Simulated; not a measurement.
# TiAl3: how settings move the results, part 2 of 4

The task, for TiAl3: relax the cell with several choices of cutoff.

DFT r2SCAN, scalar-relativistic, plane waves, PAW. Earlier steps stand in the parts before.

## (4) Relaxation, cutoff: 350 eV

input.yaml

```yaml
crystal:
  lattice:
    - [2.839677, 0.0, 0.0]
    - [0.0, 4.681264, 0.0]
    - [0.0, 0.0, 4.900742]
  atoms:
    - { symbol: Ti, position: [0.0, 0.5, 0.165916] }
    - { symbol: Al, position: [0.5, 0.5, 0.667271] }
    - { symbol: Al, position: [0.5, 0.0, 0.330912] }
    - { symbol: Al, position: [0.0, 0.0, 0.8359] }
basis:
  ecutwfc: 350
kpoints:
  mp_grid: { grid: [14, 10, 10] }
hamiltonian:
  xc: r2scan
scf:
  occupations: { method: gaussian, width: 0.1 }
output:
  forces: true
  stress: true
  eigenvalues: true
relax:
  adjacent_minimum: "off"
  f_tol: 0.01
  max_steps: 60
  cell: { stress_tol: 0.05 }
```

Command:

```bash
> dft run input.yaml --threads 1 --pin off --max-ram 2560MiB --backend cpu --events-out ev --progress --plain --runs-dir out
```

Standard output:

```text
Warning: basis.ecutwfc = 350 eV is below the records' recommended 500 eV, and the density's cutoff is lower with it unless basis.ecutrho_ratio is high enough to keep the records' density cutoff: compare with a run at a higher cutoff
Warning: RAYON_NUM_THREADS=1 ignored (pool sized by the plan → 1); use --threads N
Engine: dft, x86_64-unknown-linux-gnu
Pseudopotentials: kind: paw
Pseudopotential: Ti, paw, valence charge 12, recommended cutoff 500 eV (meta_gga), Ti.paw
Pseudopotential: Al, paw, valence charge 3, recommended cutoff 500 eV (meta_gga), Al.paw
Functional definition: r2SCAN
  parameter k0 = 0.174
  parameter k1 = 0.065
  parameter a1 = 4.9479
  exchange = r2scan_x(k0 = k0, k1 = k1, a1 = a1)
  correlation = r2scan_c
Crystal: 4 atoms, lattice volume = 65.147 Å³
Basis set: ecut = 350 eV, 977 PW (Γ), exchange–correlation on 72×120×120 points (64 copies of the dense FFT grid, shifted against one another)
Bands: 15, of which v1, the nominal top of the filled ones, is band 11 counted from 1 (10 counted from 0)
Symmetry: 4 space group operations
Space group: Pmm2 (ITA 25), of the structure as read, at distance tolerance 4.0e-5 Å
k-points: 288 of 1400 (time reversal used)
Non-local potential: Ti, projectors of the file, l = 0: 3, l = 1: 2, l = 2: 3, l = 3: 1
Non-local potential: Al, projectors of the file, l = 0: 2, l = 1: 2, l = 2: 1
PAW form: soft (Blöchl's): semilocal exchange-correlation on the pseudo side does not see the compensation charge
PAW frozen core: Ti, regenerated for the run's functional (the file was generated under x = pbe(κ = 0.804, μ = 0.2195149727645171), c = pbe(β = 0.06672455060314922))
PAW frozen core: Al, regenerated for the run's functional (the file was generated under x = pbe(κ = 0.804, μ = 0.2195149727645171), c = pbe(β = 0.06672455060314922))
PAW one-centre angular grid: Ti, 590 points (default); XC on 160 Gauss nodes
PAW one-centre angular grid: Al, 302 points (default); XC on 160 Gauss nodes
Initial density: superposition of atomic densities (neutral atoms: chi_scale 0, normalization atom), corrected by the library's trained network
Initial wavefunctions: pseudopotential atomic-orbital guess
Functional: x = r2scan, c = r2scan; τ floored in thin density (d = 2e-4 eV/Å³)
SCF iter   1: F=—  HF=-4126.578148 eV  |F-HF|=—  |Δ(HF+E_count)|=         —  Δρ=1.09e-2  dr2=1.11e-1  dr2_τ=2.43e-2  ethr=1.77e-3  ⟨swp⟩=5.6  Hψ=25171  notcnv=0
preconditioner: auto → Kerker (q_TF=auto, 2.259 Å⁻¹)  [metal: Δε(μ)=0.002 eV  Ē_g=5.720 eV  σ=0.100 eV  W_gap=0.01  n_scr=10 (ndim 8)  ℏωp=16.6 eV  f_vac=0.000  D(μ)=2.56/eV (n_scr^D=20)]
SCF iter   2: F=—  HF=-4126.614915 eV  |F-HF|=—  |Δ(HF+E_count)|=   3.68e-2  Δρ=5.14e-3  dr2=2.90e-2  dr2_τ=2.84e-3  ethr=5.27e-4  ⟨swp⟩=2.8  Hψ=10773  notcnv=0  defer=31
SCF iter   3: F=—  HF=-4126.612802 eV  |F-HF|=—  |Δ(HF+E_count)|=   2.11e-3  Δρ=2.48e-3  dr2=5.25e-3  dr2_τ=8.73e-5  ethr=1.38e-4  ⟨swp⟩=2.0  Hψ=5934  notcnv=0  defer=31
SCF iter   4: F=—  HF=-4126.612196 eV  |F-HF|=—  |Δ(HF+E_count)|=   6.05e-4  Δρ=2.99e-4  dr2=6.66e-5  dr2_τ=6.38e-6  ethr=2.50e-5  ⟨swp⟩=2.5  Hψ=6097  notcnv=0  defer=31
SCF iter   5: F=—  HF=-4126.612186 eV  |F-HF|=—  |Δ(HF+E_count)|=   1.02e-5  Δρ=8.58e-5  dr2=4.79e-6  dr2_τ=3.91e-7  ethr=3.17e-7  ⟨swp⟩=2.3  Hψ=7128  notcnv=0  defer=31
SCF iter   6: F=—  HF=-4126.612185 eV  |F-HF|=—  |Δ(HF+E_count)|=   8.74e-7  Δρ=1.68e-5  dr2=2.49e-7  dr2_τ=1.02e-8  ethr=2.28e-8  ⟨swp⟩=2.4  Hψ=5961  notcnv=0  defer=31
SCF iter   7: F=-4126.612185 eV  HF=-4126.612185 eV  |F-HF|=1.88e-8  |Δ(HF+E_count)|=   2.73e-8  Δρ=4.57e-6  dr2=2.24e-8  dr2_τ=8.07e-10  ethr=4.76e-10  ⟨swp⟩=4.8  Hψ=14580  notcnv=0
SCF 1 converged in 7 iterations: F = -4126.612185 eV  dr2 = 2.24e-8
relax step   1: F+E_penalty+E_count = -4126.61218532 eV  Δ(F+E_penalty+E_count) = +0.000e0 eV  max|allowed force component| = 4.115e-2 eV/Å  Δτ_max = 0.0000 Å  P = -2.249 GPa  Ω = 65.147 Å³  (7 SCF iters, dr2 threshold 1.00e-7 eV, accepted)
Crystal: 4 atoms, lattice volume = 62.921 Å³
Basis set: ecut = 350 eV, 937 PW (Γ), exchange–correlation on 72×120×120 points (64 copies of the dense FFT grid, shifted against one another)
Initial density: handed on by an earlier stage of this run
Initial wavefunctions: those handed on with the density
iter 1 solved again at ethr=4.60e-5 eV; its pass at ethr=3.10e-3 eV (dr2=9.65e-3 eV) is discarded
SCF iter   1: F=—  HF=-4126.607282 eV  |F-HF|=—  |Δ(HF+E_count)|=         —  Δρ=2.51e-3  dr2=9.72e-3  dr2_τ=2.09e-2  ethr=4.60e-5  ⟨swp⟩=1.0  Hψ=28740  notcnv=0
preconditioner: auto → Kerker (q_TF=auto, 2.272 Å⁻¹)  [metal: Δε(μ)=0.011 eV  Ē_g=5.780 eV  σ=0.100 eV  W_gap=0.06  n_scr=10 (ndim 8)  ℏωp=16.9 eV  f_vac=0.000  D(μ)=2.31/eV (n_scr^D=12)]
SCF iter   2: F=—  HF=-4126.631903 eV  |F-HF|=—  |Δ(HF+E_count)|=   2.46e-2  Δρ=1.49e-3  dr2=1.51e-3  dr2_τ=1.68e-4  ethr=4.60e-5  ⟨swp⟩=2.1  Hψ=7132  notcnv=0
SCF iter   3: F=—  HF=-4126.631706 eV  |F-HF|=—  |Δ(HF+E_count)|=   1.97e-4  Δρ=8.15e-4  dr2=7.96e-4  dr2_τ=2.86e-5  ethr=7.21e-6  ⟨swp⟩=2.2  Hψ=5774  notcnv=0
SCF iter   4: F=—  HF=-4126.631591 eV  |F-HF|=—  |Δ(HF+E_count)|=   1.15e-4  Δρ=1.91e-4  dr2=4.11e-5  dr2_τ=3.00e-6  ethr=3.79e-6  ⟨swp⟩=1.5  Hψ=4854  notcnv=0
SCF iter   5: F=—  HF=-4126.631584 eV  |F-HF|=—  |Δ(HF+E_count)|=   7.20e-6  Δρ=4.36e-5  dr2=9.95e-7  dr2_τ=5.93e-8  ethr=1.96e-7  ⟨swp⟩=2.3  Hψ=5935  notcnv=0
SCF iter   6: F=-4126.631584 eV  HF=-4126.631584 eV  |F-HF|=1.60e-7  |Δ(HF+E_count)|=   2.76e-7  Δρ=1.15e-5  dr2=1.99e-7  dr2_τ=4.23e-9  ethr=1.90e-9  ⟨swp⟩=5.0  Hψ=18790  notcnv=0
SCF 2 converged in 6 iterations: F = -4126.631584 eV  dr2 = 1.99e-7
relax step   2: F+E_penalty+E_count = -4126.63158377 eV  Δ(F+E_penalty+E_count) = -1.940e-2 eV  max|allowed force component| = 4.615e-2 eV/Å  Δτ_max = 0.0159 Å  P = +1.656 GPa  Ω = 62.921 Å³  energy of the carried Pulay correction = +8.902e-3 eV  (6 SCF iters, dr2 threshold 4.00e-7 eV, accepted)
Crystal: 4 atoms, lattice volume = 63.824 Å³
Basis set: ecut = 350 eV, 953 PW (Γ), exchange–correlation on 72×120×120 points (64 copies of the dense FFT grid, shifted against one another)
iter 1 solved again at ethr=7.35e-6 eV; its pass at ethr=3.10e-3 eV (dr2=1.54e-3 eV) is discarded
SCF iter   1: F=—  HF=-4126.630191 eV  |F-HF|=—  |Δ(HF+E_count)|=         —  Δρ=8.56e-4  dr2=1.44e-3  dr2_τ=2.20e-3  ethr=7.35e-6  ⟨swp⟩=2.4  Hψ=27428  notcnv=0
preconditioner: auto → Kerker (q_TF=auto, 2.267 Å⁻¹)  [metal: Δε(μ)=0.007 eV  Ē_g=5.736 eV  σ=0.100 eV  W_gap=0.04  n_scr=10 (ndim 8)  ℏωp=16.8 eV  f_vac=0.000  D(μ)=2.38/eV (n_scr^D=16)]
SCF iter   2: F=—  HF=-4126.633055 eV  |F-HF|=—  |Δ(HF+E_count)|=   2.86e-3  Δρ=5.78e-4  dr2=2.49e-4  dr2_τ=2.90e-5  ethr=6.84e-6  ⟨swp⟩=2.0  Hψ=6691  notcnv=0
SCF iter   3: F=—  HF=-4126.633016 eV  |F-HF|=—  |Δ(HF+E_count)|=   3.89e-5  Δρ=2.57e-4  dr2=7.54e-5  dr2_τ=2.65e-6  ethr=1.18e-6  ⟨swp⟩=2.1  Hψ=5347  notcnv=0
SCF iter   4: F=—  HF=-4126.633003 eV  |F-HF|=—  |Δ(HF+E_count)|=   1.28e-5  Δρ=1.30e-4  dr2=2.22e-5  dr2_τ=2.46e-7  ethr=3.59e-7  ⟨swp⟩=1.0  Hψ=4320  notcnv=0
SCF iter   5: F=—  HF=-4126.632999 eV  |F-HF|=—  |Δ(HF+E_count)|=   4.74e-6  Δρ=4.94e-5  dr2=4.73e-6  dr2_τ=2.22e-8  ethr=1.06e-7  ⟨swp⟩=1.0  Hψ=4370  notcnv=0
SCF iter   6: F=-4126.632998 eV  HF=-4126.632998 eV  |F-HF|=1.62e-7  |Δ(HF+E_count)|=   7.17e-7  Δρ=1.20e-5  dr2=2.44e-7  dr2_τ=1.64e-9  ethr=1.90e-9  ⟨swp⟩=2.9  Hψ=14742  notcnv=0
SCF 3 converged in 6 iterations: F = -4126.632998 eV  dr2 = 2.44e-7
relax step   3: F+E_penalty+E_count = -4126.63299772 eV  Δ(F+E_penalty+E_count) = -1.414e-3 eV  max|allowed force component| = 1.206e-2 eV/Å  Δτ_max = 0.0032 Å  P = -0.004 GPa  Ω = 63.824 Å³  energy of the carried Pulay correction = +5.253e-3 eV  (6 SCF iters, dr2 threshold 4.00e-7 eV, accepted)
Crystal: 4 atoms, lattice volume = 63.830 Å³
Basis set: ecut = 350 eV, 961 PW (Γ), exchange–correlation on 72×120×120 points (64 copies of the dense FFT grid, shifted against one another)
iter 1 solved again at ethr=2.65e-7 eV; its pass at ethr=3.10e-3 eV (dr2=5.57e-5 eV) is discarded
SCF iter   1: F=—  HF=-4126.633024 eV  |F-HF|=—  |Δ(HF+E_count)|=         —  Δρ=2.41e-4  dr2=5.59e-5  dr2_τ=4.09e-5  ethr=2.65e-7  ⟨swp⟩=2.0  Hψ=26379  notcnv=0
preconditioner: auto → Kerker (q_TF=auto, 2.267 Å⁻¹)  [metal: Δε(μ)=0.005 eV  Ē_g=5.732 eV  σ=0.100 eV  W_gap=0.03  n_scr=10 (ndim 8)  ℏωp=16.8 eV  f_vac=0.000  D(μ)=2.33/eV (n_scr^D=12)]
SCF iter   2: F=—  HF=-4126.633066 eV  |F-HF|=—  |Δ(HF+E_count)|=   4.19e-5  Δρ=1.46e-4  dr2=1.76e-5  dr2_τ=5.27e-7  ethr=2.65e-7  ⟨swp⟩=2.6  Hψ=6759  notcnv=0
SCF iter   3: F=—  HF=-4126.633065 eV  |F-HF|=—  |Δ(HF+E_count)|=   1.23e-6  Δρ=8.79e-5  dr2=8.24e-6  dr2_τ=2.93e-7  ethr=8.37e-8  ⟨swp⟩=2.2  Hψ=5546  notcnv=0
SCF iter   4: F=—  HF=-4126.633064 eV  |F-HF|=—  |Δ(HF+E_count)|=   7.83e-7  Δρ=2.42e-5  dr2=3.78e-7  dr2_τ=4.92e-8  ethr=3.93e-8  ⟨swp⟩=2.4  Hψ=5592  notcnv=0
SCF iter   5: F=-4126.633064 eV  HF=-4126.633064 eV  |F-HF|=5.80e-9  |Δ(HF+E_count)|=   5.35e-8  Δρ=8.46e-6  dr2=3.40e-8  dr2_τ=1.11e-9  ethr=2.75e-10  ⟨swp⟩=2.7  Hψ=15000  notcnv=0
SCF 4 converged in 5 iterations: F = -4126.633064 eV  dr2 = 3.40e-8
relax step   4: F+E_penalty+E_count = -4126.63306376 eV  Δ(F+E_penalty+E_count) = -6.605e-5 eV  max|allowed force component| = 5.694e-3 eV/Å  Δτ_max = 0.0028 Å  P = -0.008 GPa  Ω = 63.830 Å³  energy of the carried Pulay correction = +5.228e-3 eV  (5 SCF iters, dr2 threshold 5.78e-8 eV, accepted)
Initial wavefunctions: pseudopotential atomic-orbital guess (no wavefunctions were taken with the density)
iter 1 solved again at ethr=8.53e-8 eV; its pass at ethr=3.10e-3 eV (dr2=1.79e-5 eV) is discarded
SCF iter   1: F=—  HF=-4126.628584 eV  |F-HF|=—  |Δ(HF+E_count)|=         —  Δρ=1.00e-4  dr2=1.12e-6  dr2_τ=2.82e-6  ethr=8.53e-8  ⟨swp⟩=2.6  Hψ=35582  notcnv=0
preconditioner: auto → Kerker (q_TF=auto, 2.267 Å⁻¹)  [metal: Δε(μ)=0.005 eV  Ē_g=5.733 eV  σ=0.100 eV  W_gap=0.03  n_scr=10 (ndim 8)  ℏωp=16.8 eV  f_vac=0.000  D(μ)=2.33/eV (n_scr^D=12)]
SCF iter   2: F=—  HF=-4126.628585 eV  |F-HF|=—  |Δ(HF+E_count)|=   1.63e-6  Δρ=6.58e-5  dr2=2.95e-6  dr2_τ=2.32e-7  ethr=5.35e-9  ⟨swp⟩=2.0  Hψ=7408  notcnv=0
SCF iter   3: F=—  HF=-4126.628586 eV  |F-HF|=—  |Δ(HF+E_count)|=   5.77e-7  Δρ=2.54e-5  dr2=3.21e-7  dr2_τ=6.02e-8  ethr=5.35e-9  ⟨swp⟩=2.1  Hψ=5650  notcnv=0
SCF iter   4: F=—  HF=-4126.628586 eV  |F-HF|=—  |Δ(HF+E_count)|=   5.02e-8  Δρ=5.92e-6  dr2=3.99e-8  dr2_τ=9.24e-10  ethr=1.53e-9  ⟨swp⟩=2.1  Hψ=6797  notcnv=0
SCF iter   5: F=—  HF=-4126.628586 eV  |F-HF|=—  |Δ(HF+E_count)|=   4.14e-9  Δρ=8.55e-7  dr2=2.02e-10  dr2_τ=1.21e-10  ethr=1.90e-10  ⟨swp⟩=2.4  Hψ=5823  notcnv=0
SCF iter   6: F=—  HF=-4126.628586 eV  |F-HF|=—  |Δ(HF+E_count)|=  2.44e-10  Δρ=4.12e-7  dr2=2.22e-10  dr2_τ=4.88e-12  ethr=1.00e-12  ⟨swp⟩=4.0  Hψ=13495  notcnv=0
SCF iter   7: F=-4126.628586 eV  HF=-4126.628586 eV  |F-HF|=9.09e-13  |Δ(HF+E_count)|=  3.64e-11  Δρ=4.81e-8  dr2=1.53e-12  dr2_τ=5.19e-14  ethr=1.00e-12  ⟨swp⟩=2.9  Hψ=13923  notcnv=0
SCF 5 converged in 7 iterations: F = -4126.628586 eV  dr2 = 1.53e-12
relax step   5: F+E_penalty+E_count = -4126.62858605 eV  Δ(F+E_penalty+E_count) = +4.478e-3 eV  max|allowed force component| = 5.668e-3 eV/Å  Δτ_max = 0.0000 Å  P = -0.115 GPa  Ω = 63.830 Å³  stress off target by 1.78e-1 GPa  SCF on the basis re-selected at this cell (its energy is not comparable with the rows above)  (7 SCF iters)
basis re-selected at this cell: Δ(F+E_penalty+E_count) = +4.478e-3 eV, ΔP = -0.107 GPa vs the last step (what re-selecting the basis moved, of the pressure what is left beyond the Pulay correction that the steps carried, after the strain that the cell walked since its last selection, with what the two solves' SCF thresholds leave and, on support functions, any second-order correction that the steps lacked; it is no measure of the basis error at this ecutwfc). This SCF's stress stands 1.78e-1 GPa from its target on what of the cell is left free (relax.cell.stress_tol is 5.00e-2 GPa) and its largest allowed force component is 5.67e-3 eV/Å (relax.f_tol is 1.00e-2 eV/Å): not within both, so this SCF does not close the relaxation
Crystal: 4 atoms, lattice volume = 63.766 Å³
iter 1 solved again at ethr=9.02e-8 eV; its pass at ethr=3.10e-3 eV (dr2=1.89e-5 eV) is discarded
SCF iter   1: F=—  HF=-4126.628841 eV  |F-HF|=—  |Δ(HF+E_count)|=         —  Δρ=1.06e-4  dr2=1.88e-5  dr2_τ=4.30e-5  ethr=9.02e-8  ⟨swp⟩=2.2  Hψ=25928  notcnv=0
preconditioner: auto → Kerker (q_TF=auto, 2.267 Å⁻¹)  [metal: Δε(μ)=0.002 eV  Ē_g=5.736 eV  σ=0.100 eV  W_gap=0.01  n_scr=10 (ndim 8)  ℏωp=16.8 eV  f_vac=0.000  D(μ)=2.32/eV (n_scr^D=12)]
SCF iter   2: F=—  HF=-4126.628873 eV  |F-HF|=—  |Δ(HF+E_count)|=   3.26e-5  Δρ=6.09e-5  dr2=3.06e-6  dr2_τ=3.02e-7  ethr=8.96e-8  ⟨swp⟩=2.1  Hψ=6924  notcnv=0
SCF iter   3: F=—  HF=-4126.628873 eV  |F-HF|=—  |Δ(HF+E_count)|=   4.06e-7  Δρ=3.01e-5  dr2=1.29e-6  dr2_τ=3.38e-8  ethr=1.46e-8  ⟨swp⟩=2.1  Hψ=5382  notcnv=0
SCF iter   4: F=-4126.628873 eV  HF=-4126.628873 eV  |F-HF|=5.02e-8  |Δ(HF+E_count)|=   2.39e-7  Δρ=7.59e-6  dr2=7.85e-8  dr2_τ=4.06e-9  ethr=3.79e-10  ⟨swp⟩=2.8  Hψ=14892  notcnv=0
SCF 6 converged in 4 iterations: F = -4126.628873 eV  dr2 = 7.85e-8
relax step   6: F+E_penalty+E_count = -4126.62887269 eV  Δ(F+E_penalty+E_count) = -2.866e-4 eV  max|allowed force component| = 1.030e-3 eV/Å  Δτ_max = 0.0007 Å  P = +0.000 GPa  Ω = 63.766 Å³  energy of the carried Pulay correction = +2.539e-4 eV  (4 SCF iters, dr2 threshold 7.95e-8 eV, accepted)
iter 1 solved again at ethr=8.55e-8 eV; its pass at ethr=3.10e-3 eV (dr2=1.80e-5 eV) is discarded
SCF iter   1: F=—  HF=-4126.628612 eV  |F-HF|=—  |Δ(HF+E_count)|=         —  Δρ=9.16e-6  dr2=8.44e-8  dr2_τ=1.98e-8  ethr=8.55e-8  ⟨swp⟩=2.6  Hψ=35564  notcnv=0
preconditioner: auto → Kerker (q_TF=auto, 2.267 Å⁻¹)  [metal: Δε(μ)=0.005 eV  Ē_g=5.737 eV  σ=0.100 eV  W_gap=0.03  n_scr=10 (ndim 8)  ℏωp=16.8 eV  f_vac=0.000  D(μ)=2.33/eV (n_scr^D=12)]
SCF iter   2: F=—  HF=-4126.628612 eV  |F-HF|=—  |Δ(HF+E_count)|=   4.18e-7  Δρ=5.46e-6  dr2=3.35e-8  dr2_τ=3.82e-10  ethr=4.02e-10  ⟨swp⟩=1.2  Hψ=4494  notcnv=0
SCF iter   3: F=—  HF=-4126.628612 eV  |F-HF|=—  |Δ(HF+E_count)|=   3.92e-9  Δρ=2.08e-6  dr2=4.88e-9  dr2_τ=1.59e-10  ethr=1.59e-10  ⟨swp⟩=2.3  Hψ=6020  notcnv=0
SCF iter   4: F=—  HF=-4126.628612 eV  |F-HF|=—  |Δ(HF+E_count)|=  3.77e-10  Δρ=1.11e-6  dr2=1.21e-9  dr2_τ=7.66e-11  ethr=2.32e-11  ⟨swp⟩=2.2  Hψ=5773  notcnv=0
SCF iter   5: F=—  HF=-4126.628612 eV  |F-HF|=—  |Δ(HF+E_count)|=  1.44e-10  Δρ=4.82e-7  dr2=2.52e-10  dr2_τ=3.38e-12  ethr=5.77e-12  ⟨swp⟩=1.1  Hψ=4388  notcnv=0
SCF iter   6: F=-4126.628612 eV  HF=-4126.628612 eV  |F-HF|=2.00e-11  |Δ(HF+E_count)|=  3.00e-11  Δρ=1.34e-7  dr2=2.08e-11  dr2_τ=1.89e-13  ethr=1.00e-12  ⟨swp⟩=2.8  Hψ=13409  notcnv=0
SCF 7 converged in 6 iterations: F = -4126.628612 eV  dr2 = 2.08e-11
relax step   7: F+E_penalty+E_count = -4126.62861246 eV  Δ(F+E_penalty+E_count) = +2.602e-4 eV  max|allowed force component| = 1.189e-3 eV/Å  Δτ_max = 0.0000 Å  P = -0.003 GPa  Ω = 63.766 Å³  stress off target by 5.01e-3 GPa  SCF on the basis re-selected at this cell (its energy is not comparable with the rows above)  (6 SCF iters)
basis re-selected at this cell: Δ(F+E_penalty+E_count) = +2.602e-4 eV, ΔP = -0.003 GPa vs the last step (what re-selecting the basis moved, of the pressure what is left beyond the Pulay correction that the steps carried, after the strain that the cell walked since its last selection, with what the two solves' SCF thresholds leave and, on support functions, any second-order correction that the steps lacked; it is no measure of the basis error at this ecutwfc). This SCF's stress stands 5.01e-3 GPa from its target on what of the cell is left free (relax.cell.stress_tol is 5.00e-2 GPa) and its largest allowed force component is 1.19e-3 eV/Å (relax.f_tol is 1.00e-2 eV/Å): within both
SCF converged after 6 iterations
Free energy (F): -4126.628612 eV
Harris-Foulkes:  -4126.628612 eV  (|F-HF|=2.00e-11)
Internal energy: -4126.616982 eV  (E = F + TS)
E sigma→0 (E₀):  -4126.622797 eV
Entropy (-TS):   -0.011631 eV (-2.908 meV/atom)
Fermi energy:    9.599346 eV
--- Per-component energies (eV) ---
  E_band       = -167.912797
  E_kinetic    = 344.352519
  E_local      = -1284.123422  (includes V_loc(G=0)·N_el)
  E_nonlocal   = 37.400931
  E_hartree    = 570.480949
  E_xc         = -204.217972
  E_vxc        = -227.768968  (∫ρ·V_xc dr)
  E_paw        = -2476.929550  (= ΣΔE_a)
  E_vpaw       = -191.536756  (= ΣTr[D̂ρ^β])
  E_aug_tail   = 0.000491  (compensation charges beyond the density's cutoff)
  E_vtau       = 12.800703  (kinetic-family band-sum trace: ∫τ·v_τ [+ j·A + Jᵃ·Aᵃ] dr)
  E_ewald      = -1113.147148
  E_core_change = -0.433781  (= ΣΔE_core)
  E_smearing   = -0.011631  (= −TS)
  E_closure    = 0.000000  (closes the sum)
  Σ components = -4126.628612   (vs F -4126.628612, Δ=0.00e0)
--- Forces (eV/Å), atoms counted from 1 ---
  atom   1  Ti     0.00000000     0.00000000     0.00121787
  atom   2  Al     0.00000000     0.00000000    -0.00102086
  atom   3  Al     0.00000000     0.00000000     0.00029496
  atom   4  Al     0.00000000     0.00000000    -0.00037492
  max |Σ_I F_I| component: 1.17e-4 eV/Å
--- Stress (GPa, compression-positive) ---
       -0.005008       0.000000       0.000000
        0.000000      -0.003768       0.000000
        0.000000       0.000000       0.000947
  P = ⅓ Tr σ = -0.0026 GPa (-0.026 kbar)
--- Band table (eV; the first three rows and the last of 288) ---
  k-point 0: bands = ["-49.2337", "-24.5145", "-24.5107", "-24.0716", "-1.2892", "4.1303", "5.3778", "5.6635", "6.7378", "8.7081", "9.1218", "12.3550", "12.4018", "12.4165", "12.4262"]
  k-point 1: bands = ["-49.2337", "-24.5145", "-24.5110", "-24.0716", "-1.2248", "3.6781", "5.5571", "5.6748", "7.1138", "8.6642", "9.0780", "12.0524", "12.3454", "12.3533", "12.4174"]
  k-point 2: bands = ["-49.2337", "-24.5145", "-24.5116", "-24.0716", "-1.0344", "2.8573", "5.7079", "5.8483", "7.8809", "8.5504", "8.9303", "11.6745", "12.2475", "12.3209", "12.4203"]
  k-point 287: bands = ["-49.1632", "-24.6230", "-24.4505", "-24.4435", "5.4983", "5.7971", "6.0188", "6.1276", "6.5485", "6.7813", "8.7411", "9.4133", "10.7818", "11.9325", "12.2417"]
--- Relaxed structure (5 steps of the walk, 5 accepted, 2 SCFs on fresh bases) ---
  F+E_penalty+E_count = -4126.62861246 eV   max|allowed force component| = 1.189e-3 eV/Å   (the final SCF, on the basis selected at the relaxed cell)
  cell:  # Å, volume = 63.7662 Å³
    - [2.7845129053044593, 0.0, 0.0]
    - [0.0, 4.673003840199151, 0.0]
    - [0.0, 0.0, 4.900550961048999]
  atoms:
    - { symbol: Ti, position: [0.0, 0.5, 0.16373917773700056] }
    - { symbol: Al, position: [0.5, 0.5, 0.6640150960305105] }
    - { symbol: Al, position: [0.5, 0.0, 0.3336377459873159] }
    - { symbol: Al, position: [0.0, 0.0, 0.838606980245173] }
```

Run time: 7.4 min. Hardware: 1 thread of Intel Xeon at 2.50GHz (Skylake/Cascade Lake), shared host; peak memory 0.63 GiB.

Relaxation path:

| step | energy from step 1 (eV/cell) | largest force component (eV/Å) | pressure (GPa) | volume (Å³) |
| --- | --- | --- | --- | --- |
| 1 | 0.0000 | 0.0411 | -2.25 | 65.15 |
| 2 | -0.0194 | 0.0461 | 1.66 | 62.92 |
| 3 | -0.0208 | 0.0121 | 0.00 | 63.82 |
| 4 | -0.0209 | 0.0057 | -0.01 | 63.83 |
| 5 | -0.0164 | 0.0057 | -0.12 | 63.83 |
| 6 | -0.0167 | 0.0010 | 0.00 | 63.77 |
| 7 | -0.0164 | 0.0012 | 0.00 | 63.77 |

Step 1 is the start. Steps 5, 7 each repeat the geometry before them on a plane-wave basis chosen anew, so the energy can jump there without any move. The cutoff lies under the recommended one, as the log warns, so the cell and pressures carry a basis error.

|  | before | after | change |
| --- | --- | --- | --- |
| a (Å) | 2.840 | 2.785 | -1.9 % |
| b (Å) | 4.681 | 4.673 | -0.2 % |
| c (Å) | 4.901 | 4.901 | 0.0 % |
| volume (Å³/atom) | 16.29 | 15.94 | -2.1 % |
| shortest distance (Å) | 2.811 | 2.785 | -0.9 % |
| space group (0.01 Å) | Pmm2 | Pmm2 | same |

The run keeps the 4 symmetry operations of the start, so it could not have lowered the symmetry.

This run gives -1031.6557 eV/atom at zero smearing, volume 15.94 Å³/atom and no gap on the mesh. The log warns that the cutoff lies under the recommended one.

(Part 2 of 4 ends here.)
